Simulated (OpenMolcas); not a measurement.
**Pt²⁺ among point charges: CASSCF and CASPT2 levels and susceptibility**

Aim: the splitting of the states of Pt²⁺ in the field of 6 point charges, its lowest levels with spin-orbit coupling and its magnetic susceptibility.

Method: state-averaged CASSCF and CASPT2, spin-orbit coupling by RASSI with atomic mean-field integrals. Code: OpenMolcas 26.06.

### 1 Starting point

- Species: Pt²⁺ (platinum, Z = 78, 76 electrons)
- Basis: ANO-RCC-VDZP [7s6p4d2f], 59 functions
- Scalar Hamiltonian: DKH2, point nucleus
- Inactive shells: 1s 2s 2p 3s 3p 3d 4s 4p 4d 4f 5s 5p
- Active space: 8 electrons in 5 orbitals (5d)
- Some configurations of this space: 5d8
- Orbitals: optimised for each spin and parity, averaged over all roots

Outer shells as boxes (Hund's rule):

5d8
```
5d [↑↓][↑↓][↑↓][↑ ][↑ ]
```

The ion sits among 6 point charges of -1.2 e arranged as a trigonal prism (D3h), 2.09 Å from the ion, with a polar angle of 44.7° against the regular 49.1°.

Each step is its own input file, run in one work folder so that later steps find the files of earlier ones. Labels, J, g values, rates, χT and fits are worked out afterwards by a script from the matrices that RASSI stores.

### 2 Basis and integrals

Contents of a.inp:

```
&GATEWAY
Coord
1

Pt 0.0 0.0 0.0
Basis=ANO-RCC-VDZP
Group=NoSym
NoMove
AngMom=0.0 0.0 0.0
AMFI
XField
6 Angstrom 0
1.469602 0.000000 1.486058 -1.200000
-0.734801 1.272713 1.486058 -1.200000
-0.734801 -1.272713 1.486058 -1.200000
1.469602 0.000000 -1.486058 -1.200000
-0.734801 1.272713 -1.486058 -1.200000
-0.734801 -1.272713 -1.486058 -1.200000
&SEWARD
```

On the command line:

```sh
$ OMP_NUM_THREADS=1 MOLCAS_MEM=1689 MOLCAS_PROJECT=a pymolcas a.inp > a.log
```

What it wrote:

```text
Basis set label: PT.ANO-RCC...7S6P4D2F.

      Electronic valence basis set:
      ------------------
      Associated Effective Charge  78.000000 au
      Associated Actual Charge     78.000000 au
      Nuclear Model: Point charge

      Shell  nPrim  nBasis  Cartesian Spherical Contaminant
         s      24       7        X
         p      21       6        X
         d      15       4                 X
         f      11       2                 X
                  Relativistic Douglas-Kroll-Hess integrals:
                    - DKH order of Hamiltonian: 2
                    - DKH order of Properties : 0
                  Atomic mean-field integrals
```

### 3 Reference wave functions, triplets, 10 roots

Contents of a.inp:

```
&RASSCF
FileOrb=start.orb
Symmetry=1
Spin=3
nActEl=8 0 0
Inactive=34
Ras2=5
CIRoot=10 10 1
SDav=10
CIMx=300
Iter=120 100
PrWF=0.3
OrbListing=Nothing
MaxOrb=0
>>> COPY $Project.JobIph JOB001
```

start.orb holds the contracted functions of the basis, ordered by shell, or the orbitals of the step before.

What it wrote, cut to the lines that bear on the results:

```text
[...]
      Number of active orbitals                  5
[...]
      Spin quantum number                      1.0
[...]
      Active orbitals                            5
[...]
      Number of CSFs                            10
      Number of root(s) required                10
[...]
      Convergence after 12 iterations
[...]
      Natural orbitals and occupation numbers for root  1
      sym 1:   1.962664   1.037336   2.000000   1.037336   1.962664
      Natural orbitals and occupation numbers for root  2
      sym 1:   2.000000   1.780953   1.219047   1.219047   1.780953
      Natural orbitals and occupation numbers for root  3
      sym 1:   2.000000   1.780953   1.219047   1.219047   1.780953
::    RASSCF root number  1 Total energy: -18398.73238460
::    RASSCF root number  2 Total energy: -18398.70874901
::    RASSCF root number  3 Total energy: -18398.70874901
[...]
::    RASSCF root number  7 Total energy: -18398.67723556
::    RASSCF root number  8 Total energy: -18398.65288007
::    RASSCF root number  9 Total energy: -18398.65288005
::    RASSCF root number 10 Total energy: -18398.61127334
```

### 4 Reference wave functions, singlets, 15 roots

Contents of a.inp:

```
&RASSCF
FileOrb=start.orb
Symmetry=1
Spin=1
nActEl=8 0 0
Inactive=34
Ras2=5
CIRoot=15 15 1
SDav=15
CIMx=300
Iter=120 100
PrWF=0.3
OrbListing=Nothing
MaxOrb=0
>>> COPY $Project.JobIph JOB002
```

What it wrote, cut to the lines that bear on the results:

```text
[...]
      Number of active orbitals                  5
[...]
      Spin quantum number                      0.0
[...]
      Active orbitals                            5
[...]
      Number of CSFs                            15
      Number of root(s) required                15
[...]
      Convergence after  7 iterations
[...]
      Natural orbitals and occupation numbers for root  1
      sym 1:   1.984799   1.015195   1.984812   1.015195   2.000000
      Natural orbitals and occupation numbers for root  2
      sym 1:   1.999998   1.015194   1.984958   1.015195   1.984654
      Natural orbitals and occupation numbers for root  3
      sym 1:   1.787554   1.787554   1.212446   1.212446   2.000000
::    RASSCF root number  1 Total energy: -18398.67298223
::    RASSCF root number  2 Total energy: -18398.67298223
::    RASSCF root number  3 Total energy: -18398.66491684
[...]
::    RASSCF root number 12 Total energy: -18398.60587758
::    RASSCF root number 13 Total energy: -18398.58564097
::    RASSCF root number 14 Total energy: -18398.58564097
::    RASSCF root number 15 Total energy: -18398.49864516
```

### 5 State interaction with spin-orbit coupling

Contents of a.inp:

```
&RASSI
NrOfJobIphs=2 10 15
1 2 3 4 5 6 7 8 9 10
1 2 3 4 5 6 7 8 9 10 11 12 13 14 15
IphNames
JOB001
JOB002
EJob
SpinOrbit
DIPRint=1.0
SOCoupling=1000.0
Subsets=2
Property=9
'ANGMOM' 1 'ANGMOM' 2 'ANGMOM' 3 'MLTPL  1' 1 'MLTPL  1' 2 'MLTPL  1' 3
'AMFI' 1 'AMFI' 2 'AMFI' 3
SOProperty=3
'ANGMOM' 1 'ANGMOM' 2 'ANGMOM' 3
```

What it wrote:

```text
SPIN-FREE ENERGIES:
  (Shifted by EMIN (a.u.) =     -18398.7323845962)

 SF State       Relative EMIN(au)   Rel lowest level(eV)    D:o, cm**(-1)      L_eff

     1             0.0000000000        0.0000000000              0.0000         2.8
     2             0.0236355835        0.6431569929           5187.4110         2.9
     3             0.0236355896        0.6431571574           5187.4123         2.9
     4             0.0320011504        0.8707956645           7023.4407         3.0
     5             0.0321345369        0.8744252967           7052.7157         3.0
     6             0.0551490377        1.5006817669          12103.8147         2.9
     7             0.0551490390        1.5006818005          12103.8150         2.9
    11             0.0594023617        1.6164206082          13037.3114         3.0
    12             0.0594023617        1.6164206082          13037.3114         3.0
    13             0.0674677523        1.8358910668          14807.4601         2.5
    14             0.0674677552        1.8358911467          14807.4607         2.5
     8             0.0795045306        2.1634284915          17449.2276         1.1
     9             0.0795045424        2.1634288121          17449.2301         1.1
    15             0.0819475967        2.2299077047          17985.4186         2.1
    16             0.0921205425        2.5067276643          20218.1221         3.8
    17             0.0999111962        2.7187221513          21927.9730         3.6
    18             0.0999112094        2.7187225083          21927.9758         3.6
    19             0.1088416982        2.9617334884          23887.9916         4.0
    20             0.1092406993        2.9725908616          23975.5622         4.0
    10             0.1211112579        3.2956052164          26580.8487         1.2
    21             0.1265070104        3.4424311220          27765.0795         3.2
    22             0.1265070121        3.4424311697          27765.0799         3.2
    23             0.1467436217        3.9930973685          32206.5023         4.0
    24             0.1467436222        3.9930973841          32206.5024         4.0
    25             0.2337394345        6.3603740334          51299.8762         0.4
     Dipole printing threshold changed to   1.00000000E+00

++ Dipole transition strengths (spin-free states):
   -----------------------------------------------
     for osc. strength at least  1.00000000E+00

  ( Max oscillator strength is only    7.7929759102061800E-005 )
--
Eigenvalues of complex Hamiltonian:
   -----------------------------------
  (Shifted by EMIN (a.u.) =     -18398.7323845962)

 SO State       Relative EMIN(au)   Rel lowest level(eV)    D:o, cm**(-1)     J-value

     1            -0.0267959507        0.0000000000              0.0000         3.9
     2            -0.0226507966        0.1127953887            909.7562         3.6
     3            -0.0226507938        0.1127954650            909.7568         3.6
     4            -0.0052558628        0.5861356494           4727.5028         3.2
     5            -0.0052558624        0.5861356624           4727.5029         3.2
     6            -0.0027208507        0.6551168433           5283.8737         1.5
     7            -0.0027208507        0.6551168443           5283.8737         1.5
     8             0.0112622035        1.0356151323           8352.7994         2.7
     9             0.0113115372        1.0369575710           8363.6269         2.7
    10             0.0225310556        1.3422562187          10826.0265         2.4
    11             0.0225310587        1.3422563054          10826.0272         2.4
    12             0.0296737958        1.5366200833          12393.6768         1.8
    13             0.0328745818        1.6237179050          13096.1681         1.7
    14             0.0328745824        1.6237179228          13096.1682         1.7
    15             0.0339473751        1.6529101001          13331.6190         2.9
    16             0.0436904745        1.9180333394          15469.9822         2.3
    17             0.0436904807        1.9180335084          15469.9835         2.3
    18             0.0482280227        2.0415063167          16465.8589         2.3
    19             0.0482280230        2.0415063240          16465.8590         2.3
    20             0.0509630607        2.1159304921          17066.1304         1.4
    21             0.0510271956        2.1176756917          17080.2063         1.4
    22             0.0675544738        2.5674058420          20707.5246         2.0
    23             0.0772416194        2.8310065033          22833.6073         1.8
    24             0.0772416249        2.8310066540          22833.6086         1.8
    25             0.0774243612        2.8359791619          22873.7145         1.3
    26             0.0774243621        2.8359791849          22873.7147         1.3
    27             0.0895855016        3.1669006503          25542.7763         1.1
    28             0.0901438216        3.1820933113          25665.3134         2.7
    29             0.0901438216        3.1820933111          25665.3134         2.7
    30             0.0948253898        3.3094852700          26692.7989         3.2
    31             0.0965342261        3.3559850744          27067.8451         3.6
    32             0.0965342342        3.3559852949          27067.8468         3.6
    33             0.1020382355        3.5057568014          28275.8355         2.1
    34             0.1133937870        3.8147570990          30768.0910         2.8
    35             0.1137728702        3.8250724784          30851.2901         2.8
    36             0.1185563603        3.9552378759          31901.1449         1.5
    37             0.1185563641        3.9552379793          31901.1457         1.5
    38             0.1312691746        4.3011711766          34691.2851         1.8
    39             0.1312691763        4.3011712229          34691.2855         1.8
    40             0.1319947265        4.3209144477          34850.5253         1.9
    41             0.1441449463        4.6515387737          37517.1904         2.0
Weights of the five most important spin-orbit-free states for each spin-orbit state.

 SO State  Total energy (au)           Spin-free states, spin, and weights
 -------------------------------------------------------------------------------------------------------
    1        -0.026796       1 1.0  0.6836    2 1.0  0.1406    3 1.0  0.1406   16 0.0  0.0314   15 0.0  0.0015
    2        -0.022651       1 1.0  0.6313    2 1.0  0.2923   14 0.0  0.0360    6 1.0  0.0145    7 1.0  0.0145
    3        -0.022651       1 1.0  0.6313    3 1.0  0.2923   13 0.0  0.0360    6 1.0  0.0145    7 1.0  0.0145
    4        -0.005256       2 1.0  0.3487    3 1.0  0.3487    6 1.0  0.1471   11 0.0  0.1074    4 1.0  0.0221
    5        -0.005256       3 1.0  0.3487    2 1.0  0.3487    7 1.0  0.1471   12 0.0  0.1074    4 1.0  0.0221
    6        -0.002721       5 1.0  0.4899    4 1.0  0.4898   23 0.0  0.0203    2 1.0  0.0000    3 1.0  0.0000
    7        -0.002721       5 1.0  0.4899    4 1.0  0.4898   24 0.0  0.0203    3 1.0  0.0000    2 1.0  0.0000
    8         0.011262       4 1.0  0.4835    7 1.0  0.2395    6 1.0  0.2395   20 0.0  0.0375   18 0.0  0.0000
    9         0.011312       5 1.0  0.4816    6 1.0  0.2403    7 1.0  0.2403   19 0.0  0.0379   17 0.0  0.0000
   10         0.022531       2 1.0  0.4907    1 1.0  0.1901   14 0.0  0.1706   17 0.0  0.0550    9 1.0  0.0548
   11         0.022531       3 1.0  0.4907    1 1.0  0.1901   13 0.0  0.1706   18 0.0  0.0550    8 1.0  0.0548
   12         0.029674      15 0.0  0.3689    2 1.0  0.1883    3 1.0  0.1883    1 1.0  0.1366    8 1.0  0.0431
```

Time for these steps: 5.8 s (1 thread, shared host).

States without spin-orbit coupling:

```csv
state,degeneracy,E (cm-1),free-ion L (%)
3A2,1,0,F (92)
3E,2,5187,F (97)
3A1,1,7023,F (100)
3A2,1,7053,F (100)
3E,2,12104,F (100)
1E,2,13037,D (55)
1E,2,14807,D (80)
3E,2,17449,P (97)
1A1,1,17985,D (90)
1A1,1,20218,G (93)
1E,2,21928,G (80)
1A1,1,23888,G (100)
1A2,1,23976,G (100)
3A2,1,26581,P (92)
1E,2,27765,G (55)
1E,2,32207,G (100)
1A1,1,51300,S (94)
```

With spin-orbit coupling:

```tsv
E (cm-1)	Degeneracy	Label	2S+1	g
0.0	1	A1	3	
909.8	2	E	3	0.00 0.00 3.20
4728	2	E	3	0.00 0.00 5.31
5284	2	E	3	0.00 0.00 9.94
8353	1	A2	3	
8364	1	A1	3	
10826	2	E	3	0.00 0.00 2.38
12394	1	A1	3	
13096	2	E	3	0.00 0.00 4.24
13332	1	A2	3	
15470	2	E	3	0.00 0.00 1.74
16466	2	E	3	0.00 0.00 3.72
17066	1	A2	3	
17080	1	A1	3	
20708	1	A1	3	
22834	2	E	3	0.00 0.00 1.41
22874	2	E	3	0.00 0.00 4.99
25543	1	A2	3	
25665	2	E	1	0.00 0.00 3.65
26693	1	A1	1	
27068	2	E	1	0.00 0.00 1.73
28276	1	A1	3	
30768	1	A1	1	
30851	1	A2	1
```

Labels of spin-orbit levels are those of the rotation subgroup (D3 for D3h). Principal g values are given for doublets only; a zero marks a field direction without first-order Zeeman splitting.

Powder χT (cm³ K/mol): 0.01 at 2 K, 0.03 at 5 K, 0.05 at 10 K, 0.11 at 20 K, 0.27 at 50 K, 0.53 at 100 K, 0.80 at 150 K, 1.06 at 200 K, 1.31 at 250 K, 1.54 at 300 K.

### 6 CASPT2: IPEA 0.25, imaginary shift 0.1 (closed shells correlated: 4f 5s 5p)

Contents of a.inp:

```
>>> COPY JOB001 $Project.JobIph
&CASPT2
Multistate=10 1 2 3 4 5 6 7 8 9 10
NoMult
Frozen=23
IPEA=0.25
Imaginary=0.1
MaxIter=60
WThr=0.0 0.3 0.05
PrWF=0.5
NoMix
>>> COPY JOB002 $Project.JobIph
&CASPT2
Multistate=15 1 2 3 4 5 6 7 8 9 10 11 12 13 14 15
NoMult
Frozen=23
IPEA=0.25
Imaginary=0.1
MaxIter=60
WThr=0.0 0.3 0.05
PrWF=0.5
NoMix
```

What it wrote, cut to the lines that bear on the results:

```text
[...]
      Active orbitals                            5
[...]
      E2 (Variational):          -0.3685966163
      Total energy:          -18399.1009812125
[...]
::    CASPT2 Root  1     Total energy: -18399.10098121
::    CASPT2 Root  2     Total energy: -18399.07428092
[...]
::    CASPT2 Root 12     Total energy: -18398.97437474
::    CASPT2 Root 13     Total energy: -18398.95644202
::    CASPT2 Root 14     Total energy: -18398.95639138
::    CASPT2 Root 15     Total energy: -18398.88789680
```

Time for this run: 4.9 s (1 thread, shared host).

SS-CASPT2: lowest energy less the reference's lowest, -0.3686 hartree; reference weights 0.919 to 0.930.

States without spin-orbit coupling:

```csv
state,degeneracy,E (cm-1),free-ion L (%)
3A2,1,0,F (92)
3E,2,5860,F (97)
3A1,1,7495,F (100)
3A2,1,7508,F (100)
1E,2,11458,D (55)
1E,2,13920,D (80)
3E,2,14035,F (100)
1A1,1,16375,D (90)
3E,2,16377,P (97)
1A1,1,20135,G (93)
1E,2,20816,G (80)
1A1,1,22657,G (100)
1A2,1,22722,G (100)
3A2,1,26125,P (92)
1E,2,27761,G (55)
1E,2,31728,G (100)
1A1,1,46767,S (94)
```

With spin-orbit coupling:

```
E (cm-1)  Degeneracy  Label  2S+1               g
       0           1     A1     3                
     930           2      E     3  0.00 0.00 3.27
    5070           2      E     3  0.00 0.00 5.25
    5550           2      E     3  0.00 0.00 9.94
    9220           1     A2     3                
    9230           1     A1     3                
   10660           2      E     3  0.00 0.00 2.29
   11690           1     A1     3                
   12350           2      E     3  0.00 0.00 4.49
   13830           1     A2     3                
   15370           2      E     3  0.00 0.00 1.96
   17160           2      E     3  0.00 0.00 3.65
   18070           1     A2     3                
   18080           1     A1     3                
   20010           1     A1     3                
   22450           2      E     3  0.00 0.00 5.06
   22570           2      E     3  0.00 0.00 1.54
   24300           1     A2     3                
   25280           2      E     3  0.00 0.00 3.51
   26080           1     A1     3                
   26380           2      E     1  0.00 0.00 1.64
   27140           1     A1     1                
   29540           1     A1     1                
   29600           1     A2     1
```

Powder χT (cm³ K/mol): 0.01 at 2 K, 0.03 at 5 K, 0.05 at 10 K, 0.10 at 20 K, 0.25 at 50 K, 0.51 at 100 K, 0.76 at 150 K, 1.01 at 200 K, 1.26 at 250 K, 1.48 at 300 K.

### 7 The methods side by side

A. CASSCF
B. SS-CASPT2, IPEA 0.25, imaginary shift 0.1 (closed shells correlated: 4f 5s 5p)

```csv
method,ground state,first state of that spin (cm-1),first gap with spin-orbit (cm-1),χT at 300 K
A,3A2,3E 5187,909.8,1.54
B,3A2,3E 5860,926.3,1.48
```

### 8 Summary of results

| quantity | value |
| --- | --- |
| method | SS-CASPT2, IPEA 0.25, imaginary shift 0.1 (closed shells correlated: 4f 5s 5p) |
| spin-free ground state | 3A2, 1-fold in its orbital part |
| first state of the same spin within the active space | 3E at 5860 cm⁻¹ |
| lowest level | 1-fold A1 |
| next level | 926.3 cm⁻¹ |
| χT at 300 K | 1.48 cm³ K/mol |
| effective moment at 300 K | 3.44 μB |

Cost by method:

```csv
method,time of its own steps,time with the reference
A. CASSCF,5.8 s,5.8 s
"B. SS-CASPT2, IPEA 0.25, imaginary shift 0.1, +4f 5s 5p",4.9 s,11 s
```

Times are of one thread on a shared host.

**Reading.** The spin-free ground state (3A2) comes to 92 % from free-ion F terms and keeps the highest spin of the shell. χT at 300 K is 1.48, against 1.00 cm³ K/mol for the spin alone, so orbital moment adds to it. CASPT2 does not keep the components of a term degenerate, and the means are used. The field of point charges can differ much from that of real complexes. Point charges carry no covalency, so the field is a model and not that of real ligands.

Of two timed runs behind this, the shorter took 4.9 s of wall time and the longer 5.8 s, on one thread (processor not recorded).
